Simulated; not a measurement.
**C₂H₆Sn: single points with varied inputs**

Aim: run C₂H₆Sn under a spread of inputs, and see what each costs and gives.

Program: an electronic-structure code, Gaussian basis. Level of theory: the settings change from run to run. These are calculated values, not measurements.

### Step 1. The relaxed structure

The geometry comes from an earlier relaxation with PBE0-D4 in a triple-zeta def2 set; it is a stationary point, not always the lowest conformer. Sn takes a core potential in def2 sets; no spin-orbit term is included.

SMILES `[CH3][Sn][CH3]`, 9 atoms, charge 0, spin multiplicity 1.

Atoms are counted from 1 here; the program's logs count them from 0.

Bond lengths: C1–Sn2 2.190 Å, C1–H4 1.095 Å, C1–H5 1.090 Å, C1–H6 1.095 Å, Sn2–C3 2.190 Å, C3–H7 1.095 Å, C3–H8 1.090 Å, C3–H9 1.095 Å. Angles: Sn2–C1–H4 109.3°, Sn2–C1–H5 113.0°, Sn2–C1–H6 109.3°, H4–C1–H5 109.0°, H4–C1–H6 107.1°, H5–C1–H6 109.0°, C1–Sn2–C3 92.8°, Sn2–C3–H7 109.4°, Sn2–C3–H8 113.0°, Sn2–C3–H9 109.2°, H7–C3–H8 109.0°, H7–C3–H9 107.1°, H8–C3–H9 109.0°.

### Step 2. wPBEh/x2c-TZVPPall

in.yaml reads:

```yaml
crystal:
  periodic: [false, false, false]
  atoms:
    - {symbol: C, position_ang: [-0.789855, 1.030047, -0.899396]}
    - {symbol: Sn, position_ang: [1.299684, 0.397864, -0.722148]}
    - {symbol: C, position_ang: [0.844711, -1.029786, 0.875370]}
    - {symbol: H, position_ang: [-1.412280, 0.160869, -1.136021]}
    - {symbol: H, position_ang: [-0.940701, 1.793237, -1.663294]}
    - {symbol: H, position_ang: [-1.133554, 1.418340, 0.064985]}
    - {symbol: H, position_ang: [0.100595, -1.749207, 0.518334]}
    - {symbol: H, position_ang: [1.723642, -1.571712, 1.225447]}
    - {symbol: H, position_ang: [0.396157, -0.495853, 1.719626]}
basis:
  gaussian: {orbitals: x2c-TZVPPall}
hamiltonian: {xc: {name: wPBEh}}
output: {forces: true}
```

Command:

```
$ dft run in.yaml --threads 4 --pin off --events-out ev --progress --plain --max-ram 10444MiB
```

Output, cut to the lines that bear on the results:

```text
Functional definition: wPBEh
  name "wPBEh"
  cite "Heyd, Scuseria & Ernzerhof, J. Chem. Phys. 118, 8207 (2003) doi:10.1063/1.1564060"
  cite "Krukau, Vydrov, Izmaylov & Scuseria, J. Chem. Phys. 125, 224106 (2006) doi:10.1063/1.2404663"
  cite "Heyd & Scuseria, J. Chem. Phys. 120, 7274 (2004) doi:10.1063/1.1668634"
  cite "Ernzerhof & Perdew, J. Chem. Phys. 109, 3313 (1998) doi:10.1063/1.476928"
  cite "Perdew, Burke & Ernzerhof, Phys. Rev. Lett. 77, 3865 (1996) doi:10.1103/PhysRevLett.77.3865"
  parent pbe
[...]
1382 factors; their error is unknown
106 factors; integrals over basis functions are off by at most 4.4e-7 eV
[...]
mean field -170234.67656012 eV, -6256.0089743761 hartree, gradient 1.4e-5 eV, S^2 0.000000; 0 other end points of the search recorded, 0 dependent functions left out
[...]
reference -170234.67659931 eV, -6256.0089758165 hartree; 34, 34 occupied and 172, 172 virtual orbitals, 1382 factors
Total energy: -170234.67659931 eV, -6256.0089758165 hartree
Relativity: scalar
Atom 0 at    -0.789855     1.030047    -0.899396 Å, force    -0.098313     0.039234    -0.017758 eV/Å
Atom 1 at     1.299684     0.397864    -0.722148 Å, force     0.061990     0.019177    -0.034845 eV/Å
Atom 2 at     0.844711    -1.029786     0.875370 Å, force    -0.009562    -0.072608     0.078490 eV/Å
Atom 3 at    -1.412280     0.160869    -1.136021 Å, force     0.021443     0.027790     0.005980 eV/Å
Atom 4 at    -0.940701     1.793237    -1.663294 Å, force     0.004581    -0.029110     0.029502 eV/Å
Atom 5 at    -1.133554     1.418340     0.064985 Å, force     0.012819    -0.011583    -0.031192 eV/Å
Atom 6 at     0.100595    -1.749207     0.518334 Å, force     0.025381     0.022839     0.009955 eV/Å
Atom 7 at     1.723642    -1.571712     1.225447 Å, force    -0.034304     0.020218    -0.012500 eV/Å
Atom 8 at     0.396157    -0.495853     1.719626 Å, force     0.015964    -0.015956    -0.027630 eV/Å
Dipole moment:    -0.039305    -0.012234     0.022003 e Å
```

Run time: 3.2 s. Hardware: 4 threads of Arm Neoverse V2, shared host; peak memory 0.58 GiB.

Largest force 0.107 eV/Å, dipole 0.22 D.

### Step 3. RPBE/STO-3G

This run has D4 dispersion.

Changes to in.yaml since step 2:

```diff
@@ -13,4 +13,4 @@
 basis:
-  gaussian: {orbitals: x2c-TZVPPall}
-hamiltonian: {xc: {name: wPBEh}}
+  gaussian: {orbitals: STO-3G}
+hamiltonian: {xc: {name: RPBE}, dispersion: d4}
 output: {forces: true}
```

Launched as before.

Output, cut to the lines that bear on the results:

```text
Functional definition: RPBE
  name "RPBE"
  cite "Hammer, Hansen & Nørskov, Phys. Rev. B 59, 7413 (1999) doi:10.1103/PhysRevB.59.7413"
  cite "Perdew, Burke & Ernzerhof, Phys. Rev. Lett. 77, 3865 (1996) doi:10.1103/PhysRevLett.77.3865"
[...]
582 factors; integrals over basis functions are off by at most 4.4e-5 eV
[...]
mean field -164463.82391979 eV, -6043.9340514684 hartree, gradient 2.4e-5 eV, S^2 0.000000; 0 other end points of the search recorded, 0 dependent functions left out
[...]
reference -164463.82394296 eV, -6043.9340523199 hartree; 34, 34 occupied and 9, 9 virtual orbitals, 582 factors
Total energy: -164464.41328573 eV, -6043.9557102675 hartree
Atom 0 at    -0.789855     1.030047    -0.899396 Å, force     1.412206    -0.605077     0.306834 eV/Å
Atom 1 at     1.299684     0.397864    -0.722148 Å, force    -0.551213    -0.172896     0.306968 eV/Å
Atom 2 at     0.844711    -1.029786     0.875370 Å, force     0.081290     1.074852    -1.136905 eV/Å
Atom 3 at    -1.412280     0.160869    -1.136021 Å, force    -0.379297    -0.275996    -0.139827 eV/Å
Atom 4 at    -0.940701     1.793237    -1.663294 Å, force    -0.180485     0.350531    -0.325456 eV/Å
Atom 5 at    -1.133554     1.418340     0.064985 Å, force    -0.267353     0.226681     0.340803 eV/Å
Atom 6 at     0.100595    -1.749207     0.518334 Å, force    -0.284899    -0.397430    -0.033210 eV/Å
Atom 7 at     1.723642    -1.571712     1.225447 Å, force     0.336755    -0.305189     0.234041 eV/Å
Atom 8 at     0.396157    -0.495853     1.719626 Å, force    -0.167004     0.104525     0.446753 eV/Å
Dipole moment:    -0.016095    -0.004895     0.009146 e Å
```

Wall time 0.5 s (4 threads of Arm Neoverse V2, shared host).

Largest force 1.567 eV/Å, dipole 0.09 D.

### Step 4. B97M-V/def2-mTZVP

This run has atoms shaken by 0.03 Å, a grid of angular degree 23, a point charge of 1.00 e beside it, the search for lower states set to off.

in.yaml reads:

```yaml
crystal:
  periodic: [false, false, false]
  atoms:
    - {symbol: C, position_ang: [-0.799558, 1.046971, -0.908915]}
    - {symbol: Sn, position_ang: [1.292560, 0.471347, -0.708584]}
    - {symbol: C, position_ang: [0.869228, -0.964020, 0.830008]}
    - {symbol: H, position_ang: [-1.426676, 0.142244, -1.164749]}
    - {symbol: H, position_ang: [-0.936953, 1.811924, -1.669705]}
    - {symbol: H, position_ang: [-1.119277, 1.435680, 0.120129]}
    - {symbol: H, position_ang: [0.054902, -1.763368, 0.551204]}
    - {symbol: H, position_ang: [1.755311, -1.590621, 1.185356]}
    - {symbol: H, position_ang: [0.368269, -0.466266, 1.740006]}
basis:
  gaussian: {orbitals: def2-mTZVP, final_grid: {core_spheres: 8, valence_spheres: 7, degree: 23}, point_charges: [{charge: 1.00, position_ang: [4.382, 0.294, 0.577]}]}
hamiltonian: {xc: {name: B97M-V}}
scf: {lower_state_search: off}
output: {forces: true}
```

The command is unchanged.

Output, cut to the lines that bear on the results:

```text
Functional definition: B97M-V
  name "B97M-V"
  cite "Mardirossian & Head-Gordon, J. Chem. Phys. 142, 074111 (2015) doi:10.1063/1.4907719"
  cite "Becke, J. Chem. Phys. 107, 8554 (1997) doi:10.1063/1.475007"
  cite "Vydrov & Van Voorhis, J. Chem. Phys. 133, 244103 (2010) doi:10.1063/1.3521275"
  # Of w^i u^j: cxij and so on, Table III.
[...]
  gx(w, u) = cx00 + cx01*u + cx02*u^2 + (cx10 + cx11*u)*w
  gss(w, u) = css00 + css02*u^2 + css10*w + (css32*w^3 + css42*w^4)*u^2
  gos(w, u) = cos00 + cos01*u + cos03*u^3 + cos10*w + cos32*w^3*u^2
[...]
      + integral(e_c_pw_mod_opposite_spin*gos(b97_w_opposite, b97_u_opposite)) + vv10(b, c)
[...]
1009 factors; their error is unknown
[...]
mean field -8003.70132573 eV, -294.1305986171 hartree, gradient 2.4e-6 eV, S^2 0.000000; 0 other end points of the search recorded, 0 dependent functions left out
[...]
Atom 0 at    -0.799558     1.046971    -0.908915 Å, force    -0.586450    -0.297624     0.486406 eV/Å
Atom 1 at     1.292560     0.471347    -0.708584 Å, force     0.391040     0.180671     0.667899 eV/Å
Atom 2 at     0.869228    -0.964020     0.830008 Å, force    -1.178558    -2.155373     1.424090 eV/Å
Atom 3 at    -1.426676     0.142244    -1.164749 Å, force     0.693697     1.017918     0.353839 eV/Å
Atom 4 at    -0.936953     1.811924    -1.669705 Å, force    -0.183732    -0.050119     0.186854 eV/Å
Atom 5 at    -1.119277     1.435680     0.120129 Å, force     0.399364    -0.539937    -1.445432 eV/Å
Atom 6 at     0.054902    -1.763368     0.551204 Å, force     1.446789     1.433090     0.265203 eV/Å
Atom 7 at     1.755311    -1.590621     1.185356 Å, force    -1.144435     0.882940    -0.259495 eV/Å
Atom 8 at     0.368269    -0.466266     1.740006 Å, force     0.920516    -0.573894    -1.140915 eV/Å
Dipole moment:    -1.024038     0.029506    -0.262342 e Å
Checks for a lower state left out: stability, starts, cluster_reference, orbital_swaps, neighbouring_geometries, increment
```

Wall time 1.3 s (4 threads of Arm Neoverse V2, shared host).

Largest force 2.839 eV/Å, dipole 5.08 D.

### Step 5. RPBE/STO-3G

Set apart from the defaults: finite nuclei, a point charge of 1.00 e beside it.

in.yaml reads:

```yaml
crystal:
  periodic: [false, false, false]
  atoms:
    - {symbol: C, position_ang: [-0.789855, 1.030047, -0.899396]}
    - {symbol: Sn, position_ang: [1.299684, 0.397864, -0.722148]}
    - {symbol: C, position_ang: [0.844711, -1.029786, 0.875370]}
    - {symbol: H, position_ang: [-1.412280, 0.160869, -1.136021]}
    - {symbol: H, position_ang: [-0.940701, 1.793237, -1.663294]}
    - {symbol: H, position_ang: [-1.133554, 1.418340, 0.064985]}
    - {symbol: H, position_ang: [0.100595, -1.749207, 0.518334]}
    - {symbol: H, position_ang: [1.723642, -1.571712, 1.225447]}
    - {symbol: H, position_ang: [0.396157, -0.495853, 1.719626]}
basis:
  gaussian: {orbitals: STO-3G, nuclear_model: gaussian, point_charges: [{charge: 1.00, position_ang: [5.141, 0.196, 0.989]}]}
hamiltonian: {xc: {name: RPBE}}
output: {forces: true}
```

Launched as before.

Output, cut to the lines that bear on the results:

```text
Functional definition: RPBE
  name "RPBE"
  cite "Hammer, Hansen & Nørskov, Phys. Rev. B 59, 7413 (1999) doi:10.1103/PhysRevB.59.7413"
  cite "Perdew, Burke & Ernzerhof, Phys. Rev. Lett. 77, 3865 (1996) doi:10.1103/PhysRevLett.77.3865"
[...]
582 factors; integrals over basis functions are off by at most 4.4e-5 eV
[...]
mean field -164462.64359182 eV, -6043.8906752157 hartree, gradient 1.6e-5 eV, S^2 0.000000; 0 other end points of the search recorded, 0 dependent functions left out
[...]
reference -164462.64361519 eV, -6043.8906760745 hartree; 34, 34 occupied and 9, 9 virtual orbitals, 582 factors
Total energy: -164462.64361519 eV, -6043.8906760745 hartree
Atom 0 at    -0.789855     1.030047    -0.899396 Å, force     1.560487    -0.601814     0.086452 eV/Å
Atom 1 at     1.299684     0.397864    -0.722148 Å, force    -0.774646    -0.005949     0.464085 eV/Å
Atom 2 at     0.844711    -1.029786     0.875370 Å, force     0.200106     1.045565    -1.129082 eV/Å
Atom 3 at    -1.412280     0.160869    -1.136021 Å, force    -0.394540    -0.286012    -0.143485 eV/Å
Atom 4 at    -0.940701     1.793237    -1.663294 Å, force    -0.182112     0.360190    -0.336539 eV/Å
Atom 5 at    -1.133554     1.418340     0.064985 Å, force    -0.224724     0.223602     0.380887 eV/Å
Atom 6 at     0.100595    -1.749207     0.518334 Å, force    -0.250257    -0.407751     0.000290 eV/Å
Atom 7 at     1.723642    -1.571712     1.225447 Å, force     0.318313    -0.405404     0.299297 eV/Å
Atom 8 at     0.396157    -0.495853     1.719626 Å, force    -0.177602     0.089848     0.459438 eV/Å
Dipole moment:    -0.213059    -0.001307    -0.078294 e Å
```

It took 0.5 s on 4 threads of Arm Neoverse V2, shared host.

Largest force 1.675 eV/Å, dipole 1.09 D.

### Step 6. wB97M-V/x2c-TZVPPall

This run has high accuracy.

Changes to in.yaml since step 5:

```diff
@@ -13,4 +13,5 @@
 basis:
-  gaussian: {orbitals: STO-3G, nuclear_model: gaussian, point_charges: [{charge: 1.00, position_ang: [5.141, 0.196, 0.989]}]}
-hamiltonian: {xc: {name: RPBE}}
+  gaussian: {orbitals: x2c-TZVPPall}
+hamiltonian: {xc: {name: wB97M-V}}
+accuracy: high
 output: {forces: true}
```

Same command.

Output, cut to the lines that bear on the results:

```text
Functional definition: wB97M-V
  name "wB97M-V"
  cite "Mardirossian & Head-Gordon, J. Chem. Phys. 144, 214110 (2016) doi:10.1063/1.4952647"
  cite "Becke, J. Chem. Phys. 107, 8554 (1997) doi:10.1063/1.475007"
  cite "Vydrov & Van Voorhis, J. Chem. Phys. 133, 244103 (2010) doi:10.1063/1.3521275"
  # Of w^i u^j: cxij and so on, Table III.
[...]
  gx(w, u) = 1 - cx + cx01*u + cx10*w
  gss(w, u) = css00 + css04*u^4 + css10*w + css20*w^2 + css43*w^4*u^3
  gos(w, u) = cos00 + cos10*w + (cos20 + cos21*u)*w^2 + (cos60 + cos61*u)*w^6
[...]
      + integral(e_c_pw_mod_opposite_spin*gos(b97_w_opposite, b97_u_opposite)) + vv10(b, c)
3757 factors; integrals over basis functions are off by at most 3.5e-8 eV
489 factors; integrals over basis functions are off by at most 1.6e-9 eV
[...]
Total energy: -170235.48197646 eV, -6256.0385728810 hartree
Relativity: scalar
Atom 0 at    -0.789855     1.030047    -0.899396 Å, force     0.008376    -0.001980     0.000617 eV/Å
Atom 1 at     1.299684     0.397864    -0.722148 Å, force    -0.070014    -0.022098     0.038827 eV/Å
Atom 2 at     0.844711    -1.029786     0.875370 Å, force     0.002318     0.005677    -0.006064 eV/Å
Atom 3 at    -1.412280     0.160869    -1.136021 Å, force     0.039868     0.069630     0.018027 eV/Å
Atom 4 at    -0.940701     1.793237    -1.663294 Å, force    -0.003455    -0.063556     0.067427 eV/Å
Atom 5 at    -1.133554     1.418340     0.064985 Å, force     0.018246    -0.028337    -0.075032 eV/Å
Atom 6 at     0.100595    -1.749207     0.518334 Å, force     0.055414     0.050287     0.034064 eV/Å
Atom 7 at     1.723642    -1.571712     1.225447 Å, force    -0.082920     0.037266    -0.018437 eV/Å
Atom 8 at     0.396157    -0.495853     1.719626 Å, force     0.032167    -0.046889    -0.059430 eV/Å
Dipole moment:    -0.025037    -0.007790     0.014018 e Å
```

Run time: 38 s. Hardware: 4 threads of Arm Neoverse V2, shared host; peak memory 1.7 GiB.

Largest force 0.093 eV/Å, dipole 0.14 D.

(Continued in part 2 of 2.)
